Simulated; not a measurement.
# BaTiO3: response to strain

Aim: deform BaTiO3 (equal xx and yy strain of +2 %) and compute stress, forces and field gradients with LAPW, PAW and all-electron datasets made for the crystal.

Computed with an electronic-structure code (DFT PBE, scalar-relativistic, unless a step's input says otherwise).

## 1. The structure to begin with

It takes space group R3m (No. 160, trigonal). The conventional cell has a = 5.655 Å, b = 5.655 Å, c = 6.953 Å, α = 90.00°, β = 90.00°, γ = 120.00°. Ba (site symmetry 3m) is surrounded by 12 O at 2.79 to 2.88 Å. Ti (site symmetry 3m) is surrounded by 6 O at 1.88 to 2.14 Å. Around O (site symmetry m) lie 2 Ti at 1.88 to 2.14 Å.

Structure file:

```
CELL_PARAMETERS angstrom
2.82767 1.63255 2.31773
-2.82767 1.63255 2.31773
0.00000 -3.26511 2.31773
ATOMIC_POSITIONS crystal
Ba 0.00000 0.00000 0.00000
Ti 0.51400 0.51400 0.51400
O 0.49160 0.49160 0.98150
O 0.49160 0.98150 0.49160
O 0.98150 0.49160 0.49160
```

Atoms are numbered in the order of the input: Ba1, Ti2, O3, O4, O5.

## 2. The deformed structure

Space group R3m before, R3m after.

## 3. LAPW, all electrons

input.yaml

```yaml
crystal:
  lattice:
    - [2.8842215206, 1.6652060713, 2.317731608]
    - [-2.8842215206, 1.6652060713, 2.317731608]
    - [0.0, -3.3304121427, 2.317731608]
  atoms:
    - { symbol: Ba, position: [0.0, 0.0, 0.0] }
    - { symbol: Ti, position: [0.514, 0.514, 0.514] }
    - { symbol: O, position: [0.4916, 0.4916, 0.9815] }
    - { symbol: O, position: [0.4916, 0.9815, 0.4916] }
    - { symbol: O, position: [0.9815, 0.4916, 0.4916] }
kpoints:
  mp_grid: { grid: [9, 9, 9] }
  band_path:
    path:
      - [0.0, 0.0, 0.0]
      - [0.5, 0.0, 0.0]
      - [0.5, -0.5, 0.5]
      - [0.4895451208, -0.5104548792, 0.4895451208]
      - [0.4895451208, 0.4895451208, 0.4895451208]
      - [0.0, 0.0, 0.0]
      - [0.5, -0.5, 0.0]
    npoints: 5
scf:
  occupations: { method: fermi_dirac, width: 0.05 }
hamiltonian:
  xc: pbe
  pseudopotentials: { kind: all_electron, lapw: { basis_error: 0.001 } }
output:
  forces: true
  stress: true
  eigenvalues: true
```

The run is started by

```sh
$ dft run input.yaml --threads 2 --pin off --max-ram 6144MiB --backend cpu --events-out ev --progress --plain --runs-dir out
```

Output:

```text
LAPW: plane waves up to 10.591 Å⁻¹, error target 1.0e-3 eV per atom; small_component_spin mean_spin; O in spheres of 0.888 Å, 8 of its electrons in bands, Dirac shells []; Ti in spheres of 1.015 Å, 20 of its electrons in bands, Dirac shells []; Ba in spheres of 1.112 Å, 28 of its electrons in bands, Dirac shells []
Engine: dft
Pseudopotentials: kind: all_electron
Pseudopotential: Ba, LAPW, valence charge 28, Koelling and Harmon's equation, gaussian nucleus
Pseudopotential: Ti, LAPW, valence charge 20, Koelling and Harmon's equation, gaussian nucleus
Pseudopotential: O, LAPW, valence charge 8, Koelling and Harmon's equation, gaussian nucleus
Functional definition: PBE
  parameter kappa = 0.804
  parameter beta = 0.06672455060314922
  exchange = pbe_x(kappa = kappa, mu = beta*pi^2/3)
  correlation = pbe_c(beta = beta)
Crystal: 5 atoms, lattice volume = 66.790 Å³
Basis set: ecut = 427.3734982259135 eV, 1357 PW (Γ), exchange–correlation at level 2
Bands: 44, of which v1, the nominal top of the filled ones, is band 36 counted from 1 (35 counted from 0)
Symmetry: 6 space group operations
Space group: R3m (ITA 160), of the structure as read, at distance tolerance 4.1e-5 Å
k-points: 85 of 729 (time reversal used)
Non-local potential: Ba, projectors of the file, none
Non-local potential: Ti, projectors of the file, none
Non-local potential: O, projectors of the file, none
Initial density: superposition of atomic densities (chi_scale 0.1, normalization cell, long waves kept (reshape's long-wave potential 0.00 eV rms))
Initial wavefunctions: plane waves of lowest kinetic energy (no species holds an atomic orbital)
Functional: x = pbe(κ = 0.804, μ = 0.2195149727645171), c = pbe(β = 0.06672455060314922)
iter 1 solved again at ethr=2.10e-2 eV; its pass at ethr=1.00e-1 eV (dr2=1.51e1 eV) is discarded
SCF iter   1: F=—  HF=-250765.120465 eV  |F-HF|=—  |Δ(HF+E_count)|=         —  Δρ=1.37e-1  dr2=1.51e1  ethr=2.10e-2  ⟨swp⟩=2.0  Hψ=24219  notcnv=0
preconditioner: auto → Resta (q_TF=auto, 2.763 Å⁻¹)  ε∞=3.2  [insulator: Δε(μ)=6.317 eV  Ē_g=18.693 eV  σ=0.050 eV  W_gap=1.00  n_scr=26 (ndim 8)  ℏωp=28.0 eV  f_vac=0.000  D(μ)=0.00/eV (n_scr^D=0)  ε∞_Penn≈3.2]
SCF iter   2: F=—  HF=-250761.414767 eV  |F-HF|=—  |Δ(HF+E_count)|=    3.71e0  Δρ=9.72e-2  dr2=8.97e0  ethr=2.10e-2  ⟨swp⟩=3.0  Hψ=12759  notcnv=0
SCF iter   3: F=—  HF=-250759.313793 eV  |F-HF|=—  |Δ(HF+E_count)|=    2.10e0  Δρ=4.88e-2  dr2=2.08e0  ethr=1.25e-2  ⟨swp⟩=3.0  Hψ=11302  notcnv=0
SCF iter   4: F=—  HF=-250758.872931 eV  |F-HF|=—  |Δ(HF+E_count)|=   4.41e-1  Δρ=2.09e-2  dr2=3.70e-1  ethr=2.90e-3  ⟨swp⟩=3.0  Hψ=12276  notcnv=0
SCF iter   5: F=—  HF=-250758.907086 eV  |F-HF|=—  |Δ(HF+E_count)|=         —  Δρ=1.44e-2  dr2=2.10e-1  ethr=5.14e-4  ⟨swp⟩=3.0  Hψ=12647  notcnv=0
the basis was enlarged: its passes take 4.2 MiB over the memory plan, 2 of 2 planned eigensolver slots
iter 6 solved again at ethr=2.21e-5 eV; its pass at ethr=2.91e-4 eV (dr2=1.59e-2 eV) is discarded
SCF iter   6: F=—  HF=-250758.849500 eV  |F-HF|=—  |Δ(HF+E_count)|=   5.76e-2  Δρ=3.97e-3  dr2=1.59e-2  ethr=2.21e-5  ⟨swp⟩=2.0  Hψ=19273  notcnv=0
SCF iter   7: F=—  HF=-250758.845367 eV  |F-HF|=—  |Δ(HF+E_count)|=   4.13e-3  Δρ=3.22e-4  dr2=1.10e-4  ethr=2.20e-5  ⟨swp⟩=2.0  Hψ=11691  notcnv=0
SCF iter   8: F=—  HF=-250758.845403 eV  |F-HF|=—  |Δ(HF+E_count)|=   3.52e-5  Δρ=5.36e-5  dr2=2.28e-6  ethr=1.53e-7  ⟨swp⟩=3.0  Hψ=11866  notcnv=0
SCF iter   9: F=—  HF=-250758.845403 eV  |F-HF|=—  |Δ(HF+E_count)|=   3.15e-7  Δρ=3.72e-5  dr2=1.55e-6  ethr=3.17e-9  ⟨swp⟩=3.0  Hψ=12479  notcnv=0
SCF iter  10: F=—  HF=-250758.845403 eV  |F-HF|=—  |Δ(HF+E_count)|=   3.15e-7  Δρ=1.52e-5  dr2=2.55e-7  ethr=2.15e-9  ⟨swp⟩=2.0  Hψ=11412  notcnv=0
SCF iter  11: F=-250758.845403 eV  HF=-250758.845403 eV  |F-HF|=2.42e-9  |Δ(HF+E_count)|=   4.35e-8  Δρ=1.75e-6  dr2=2.02e-9  ethr=3.54e-10  ⟨swp⟩=2.2  Hψ=11425  notcnv=0
SCF 1 converged in 11 iterations: F = -250758.845403 eV  dr2 = 2.02e-9
NSCF: frozen V_eff on 31 k-points
SCF converged after 11 iterations
Free energy (F): -250758.845403 eV
Harris-Foulkes:  -250758.845403 eV  (|F-HF|=2.42e-9)
Internal energy: -250758.845403 eV  (E = F + TS)
E sigma→0 (E₀):  -250758.845403 eV
Fermi energy:    12.736977 eV
--- Per-component energies (eV) ---
  E_band       = -8734.751032
  E_kinetic    = 265474.898879
  E_xc         = -7242.041320
  E_electrostatic = -508991.702961  (all electrons and nuclei)
  E_smearing   = -0.000000  (= −TS)
  E_closure    = 0.000000  (closes the sum)
  E_atoms      = -250719.731630  (free atoms, spherical and without spin; not in F)
  Σ components = -250758.845403   (vs F -250758.845403, Δ=0.00e0)
  Basis errors (estimates in eV, not in F): energy 5.9e-4 per atom: plane waves 5.5e-4 (3.1e-4 summed), levels above the bands 2.5e-64, relativity 1.4e-7, radial functions 4.3e-5, core shells 1.3e-7; eigenvalues (radial functions only) 3.0e-6; not estimated: angular momenta, meshes, grids; target (lapw.basis_error) 1.0e-3; muffin-tin radii O 0.888 Å, Ti 1.015 Å, Ba 1.112 Å
--- Forces (eV/Å), atoms counted from 1 ---
  atom   1  Ba    -0.00000000    -0.00000000     0.10875081
  atom   2  Ti     0.00000000    -0.00000000     0.27508683
  atom   3  O     -0.00000000     0.10903376    -0.12794447
  atom   4  O      0.09442601    -0.05451688    -0.12794447
  atom   5  O     -0.09442601    -0.05451688    -0.12794447
  max |Σ_I F_I| component: 4.23e-6 eV/Å
--- Stress (GPa, compression-positive) ---
       -3.063565      -0.000000      -0.000000
       -0.000000      -3.063565      -0.000000
       -0.000000      -0.000000       1.307739
  P = ⅓ Tr σ = -1.6065 GPa (-16.065 kbar)
--- Band table (eV; the first three rows and the last of 85) ---
  k-point 0: bands = ["-519.6032", "-492.3519", "-492.3519", "-492.3519", "-426.8475", "-426.8364", "-426.8364", "-222.8414", "-159.9631", "-159.9631", "-159.9624", "-68.7497", "-68.7497", "-68.7477", "-68.7475", "-68.7475", "-44.8279", "-21.0822", "-21.0638", "-21.0638", "-13.1798", "-5.1311", "-4.4647", "-4.4647", "1.6112", "1.6615", "1.6615", "9.3305", "9.3305", "9.4363", "10.3581", "10.3581", "10.5039", "11.1441", "11.1587", "11.1587", "13.8721", "13.8721", "13.9363", "15.7917", "15.7917", "16.7047", "16.7047", "18.5867"]
  k-point 1: bands = ["-519.6032", "-492.3519", "-492.3519", "-492.3519", "-426.8475", "-426.8364", "-426.8364", "-222.8414", "-159.9631", "-159.9631", "-159.9624", "-68.7497", "-68.7497", "-68.7477", "-68.7475", "-68.7475", "-44.8278", "-21.0841", "-21.0668", "-21.0636", "-13.1687", "-5.1322", "-4.4614", "-4.4605", "1.6351", "1.6781", "1.6940", "9.1610", "9.3059", "9.3830", "10.2071", "10.2366", "10.4503", "10.8816", "11.1028", "11.1896", "13.8834", "14.0320", "14.0511", "15.7906", "16.0979", "16.9145", "16.9229", "18.8774"]
  k-point 2: bands = ["-519.6032", "-492.3519", "-492.3519", "-492.3519", "-426.8475", "-426.8364", "-426.8364", "-222.8414", "-159.9631", "-159.9631", "-159.9624", "-68.7497", "-68.7497", "-68.7477", "-68.7475", "-68.7475", "-44.8276", "-21.0922", "-21.0710", "-21.0631", "-13.1404", "-5.1615", "-4.4529", "-4.4186", "1.6835", "1.7208", "1.7877", "8.6899", "9.2243", "9.2842", "9.9352", "9.9887", "10.2755", "10.5044", "10.9689", "11.0212", "13.9229", "14.3742", "14.4756", "15.7872", "16.6757", "17.4481", "17.5122", "19.6804"]
  k-point 84: bands = ["-519.6032", "-492.3519", "-492.3519", "-492.3519", "-426.8475", "-426.8364", "-426.8364", "-222.8414", "-159.9631", "-159.9631", "-159.9624", "-68.7496", "-68.7496", "-68.7477", "-68.7476", "-68.7476", "-44.8256", "-21.1184", "-21.1021", "-21.1021", "-12.9692", "-4.3523", "-4.3099", "-4.2760", "1.0454", "1.0620", "1.1202", "7.3986", "8.0757", "8.0819", "9.0958", "9.1903", "9.3278", "11.4795", "11.4915", "11.5362", "15.6167", "15.7891", "15.7901", "18.1250", "18.2137", "18.4535", "19.2432", "19.2660"]
```

Wall time 82 s (2 threads of Intel Xeon Platinum 8488C (Sapphire Rapids), shared host); peak memory 0.9 GiB.

Result: pressure -1.61 GPa; gap 2.28 eV, indirect from T to Γ; largest force 0.275 eV/Å.

## 4. PAW on the default files

input.yaml

```yaml
crystal:
  lattice:
    - [2.8842215206, 1.6652060713, 2.317731608]
    - [-2.8842215206, 1.6652060713, 2.317731608]
    - [0.0, -3.3304121427, 2.317731608]
  atoms:
    - { symbol: Ba, position: [0.0, 0.0, 0.0] }
    - { symbol: Ti, position: [0.514, 0.514, 0.514] }
    - { symbol: O, position: [0.4916, 0.4916, 0.9815] }
    - { symbol: O, position: [0.4916, 0.9815, 0.4916] }
    - { symbol: O, position: [0.9815, 0.4916, 0.4916] }
kpoints:
  mp_grid: { grid: [9, 9, 9] }
scf:
  occupations: { method: fermi_dirac, width: 0.05 }
hamiltonian:
  xc: pbe
  pseudopotentials: { kind: paw }
output:
  forces: true
  stress: true
  eigenvalues: true
  efg: { contact_densities: true }
```

The run is started by

```sh
$ dft run input.yaml --threads 2 --pin off --max-ram 6144MiB --backend cpu --events-out ev --progress --plain --runs-dir out
```

Output, cut to the lines that bear on the results:

```text
Ba: output.efg is read without spin–orbit coupling, which moves field gradients at and beside such atoms by some per cent and up to a factor of two; PAW files take it under magnetization.noncollinear and magnetization.spin_orbit
[...]
Pseudopotentials: kind: paw
Pseudopotential: Ba, paw, valence charge 10, recommended cutoff 420 eV (normal)
Pseudopotential: Ti, paw, valence charge 12, recommended cutoff 420 eV (normal)
Pseudopotential: O, paw, valence charge 6, recommended cutoff 420 eV (normal)
[... 1 set-up line as earlier in the session ...]
[...]
Crystal: 5 atoms, lattice volume = 66.790 Å³
Basis set: ecut = 420 eV, 1333 PW (Γ), exchange–correlation on 60×60×60 points (8 copies of the dense FFT grid, shifted against one another)
Bands: 25, of which v1, the nominal top of the filled ones, is band 20 counted from 1 (19 counted from 0)
[... 1 set-up line as earlier in the session ...]
[...]
--- Stress (GPa, compression-positive) ---
       -3.064386      -0.000000      -0.000000
       -0.000000      -3.064386      -0.000000
       -0.000000      -0.000000       1.308474
  P = ⅓ Tr σ = -1.6068 GPa (-16.068 kbar)
--- PAW observables at the nuclei: V_zz in 10²¹ V/m², potentials from the cell's mean, atoms counted from 1 ---
  atom   1  Ba V_zz =    -1.027661   η = 0.0000   by run symmetry: allowed
            electrostatic potential = -9627.030730 V   contact ρ = 2065457.067962 e/Å³
  atom   2  Ti V_zz =    +1.552493   η = 0.0000   by run symmetry: allowed
            electrostatic potential = -2529.511498 V   contact ρ = 56790.956398 e/Å³
  atom   3  O  V_zz =    +2.463421   η = 0.0612   by run symmetry: allowed
            electrostatic potential = -627.384001 V   contact ρ = 2157.604950 e/Å³
[...]
            electrostatic potential = -627.384001 V   contact ρ = 2157.604950 e/Å³
[...]
            electrostatic potential = -627.384001 V   contact ρ = 2157.604950 e/Å³
--- Band table (eV; the first three rows and the last of 85) ---
[... band rows left out ...]
[...]
```

Wall time 9.1 s (2 threads of Intel Xeon Platinum 8488C (Sapphire Rapids), shared host); peak memory 0.48 GiB.

Read from it: pressure -1.61 GPa; gap on the k mesh 2.32 eV (an odd mesh misses the zone boundary); largest force 0.276 eV/Å; Vzz Ba1 -1.03 (η = 0.00), Ti2 1.55 (η = 0.00), O3 2.46 (η = 0.06) (10²¹ V/m²).

## 5. All-electron PAW on datasets made for the crystal

Changes to input.yaml since step 4:

```diff
@@ -17,3 +17,3 @@
   xc: pbe
-  pseudopotentials: { kind: paw }
+  pseudopotentials: { kind: all_electron, datasets: crystal }
 output:
```

The run is started by

```sh
$ dft run input.yaml --threads 2 --pin off --max-ram 6144MiB --backend cpu --events-out ev --progress --plain --runs-dir out
```

Output, cut to the lines that bear on the results:

```text
[...]
Ba: output.efg is read without spin–orbit coupling, which moves field gradients at and beside such atoms by some per cent and up to a factor of two; PAW files take it under magnetization.noncollinear and magnetization.spin_orbit
[...]
[... 1 set-up line as earlier in the session ...]
Pseudopotential: Ba, paw, valence charge 10, recommended cutoff 560 eV (normal), Koelling and Harmon's equation, gaussian nucleus
Pseudopotential: Ti, paw, valence charge 12, recommended cutoff 560 eV (normal), Koelling and Harmon's equation, gaussian nucleus
Pseudopotential: O, paw, valence charge 6, recommended cutoff 560 eV (normal), Koelling and Harmon's equation, gaussian nucleus
[... 1 set-up line as earlier in the session ...]
[...]
Crystal: 5 atoms, lattice volume = 66.790 Å³
Basis set: ecut = 560 eV, 1983 PW (Γ), exchange–correlation on 64×64×64 points (8 copies of the dense FFT grid, shifted against one another)
[...]
--- Stress (GPa, compression-positive) ---
       -3.062983      -0.000000      -0.000000
       -0.000000      -3.062983      -0.000000
       -0.000000      -0.000000       1.307836
  P = ⅓ Tr σ = -1.6060 GPa (-16.060 kbar)
--- PAW observables at the nuclei: V_zz in 10²¹ V/m², potentials from the cell's mean, atoms counted from 1 ---
  atom   1  Ba V_zz =    -1.028908   η = 0.0000   by run symmetry: allowed
            electrostatic potential = -9626.945126 V   contact ρ = 2065096.570234 e/Å³
  atom   2  Ti V_zz =    +1.528671   η = 0.0000   by run symmetry: allowed
            electrostatic potential = -2529.298522 V   contact ρ = 56838.386937 e/Å³
  atom   3  O  V_zz =    +2.379273   η = 0.0632   by run symmetry: allowed
            electrostatic potential = -627.421862 V   contact ρ = 2158.132942 e/Å³
[...]
            electrostatic potential = -627.421862 V   contact ρ = 2158.132943 e/Å³
[...]
            electrostatic potential = -627.421862 V   contact ρ = 2158.132943 e/Å³
--- Band table (eV; the first three rows and the last of 85) ---
[... band rows left out ...]
[...]
```

Wall time 55 s (2 threads of Intel Xeon Platinum 8488C (Sapphire Rapids), shared host); peak memory 1.6 GiB.

In short: pressure -1.61 GPa; gap on the k mesh 2.32 eV (an odd mesh misses the zone boundary); largest force 0.274 eV/Å; Vzz Ba1 -1.03 (η = 0.00), Ti2 1.53 (η = 0.00), O3 2.38 (η = 0.06) (10²¹ V/m²).

## 6. Stress and forces compared

Stress (GPa, compression positive):

| method | xx | yy | zz | yz | xz | xy |
| --- | --- | --- | --- | --- | --- | --- |
| LAPW | -3.06 | -3.06 | 1.31 | 0.00 | 0.00 | 0.00 |
| PAW | -3.06 | -3.06 | 1.31 | 0.00 | 0.00 | 0.00 |
| crystal datasets | -3.06 | -3.06 | 1.31 | 0.00 | 0.00 | 0.00 |

Forces (eV/Å):

| atom | LAPW x | LAPW y | LAPW z | PAW x | PAW y | PAW z | crystal datasets x | crystal datasets y | crystal datasets z |
| --- | --- | --- | --- | --- | --- | --- | --- | --- | --- |
| Ba1 | 0.000 | 0.000 | 0.109 | 0.000 | 0.000 | 0.109 | 0.000 | 0.000 | 0.109 |
| Ti2 | 0.000 | 0.000 | 0.275 | 0.000 | 0.000 | 0.276 | 0.000 | 0.000 | 0.274 |
| O3 | 0.000 | 0.109 | -0.128 | 0.000 | 0.109 | -0.128 | 0.000 | 0.108 | -0.128 |
| O4 | 0.094 | -0.055 | -0.128 | 0.094 | -0.055 | -0.128 | 0.094 | -0.054 | -0.128 |
| O5 | -0.094 | -0.055 | -0.128 | -0.094 | -0.055 | -0.128 | -0.094 | -0.054 | -0.128 |

```
          method  pressure (GPa)  gap on the k mesh (eV)  largest force (eV/Å)  Vzz Ba1 (10²¹ V/m²)  Vzz Ti2 (10²¹ V/m²)  Vzz O3 (10²¹ V/m²)  SCF cycles, all passes
            LAPW           -1.61                    2.32                 0.275                    –                    –                   –                      11
             PAW           -1.61                    2.32                 0.276                -1.03                 1.55                2.46                       6
crystal datasets           -1.61                    2.32                 0.274                -1.03                 1.53                2.38                      11
```

## 7. Outcome

| quantity | value |
| --- | --- |
| pressure | LAPW -1.61, PAW -1.61, crystal datasets -1.61 GPa |
| largest shear or deviatoric stress (LAPW) | 2.91 GPa |

What this shows: The largest part of the stress beyond the pressure is 2.91 GPa in size, in the zz component; the atoms are carried along and not relaxed. No run of the undeformed cell stands beside it, so the pressure holds what the given cell had before the change. PAW: stress within 0.01 GPa of LAPW, forces within 1 meV/Å. Crystal datasets: stress within 0.01 GPa of LAPW, forces within 1 meV/Å. Spin-orbit coupling is left out, though the cell holds Ba; in elements this heavy it can shift bands and gaps by tenths of an eV.

The gaps are Kohn-Sham values of a semilocal functional, not quasiparticle or optical gaps. Such gaps usually fall short of the measured ones.
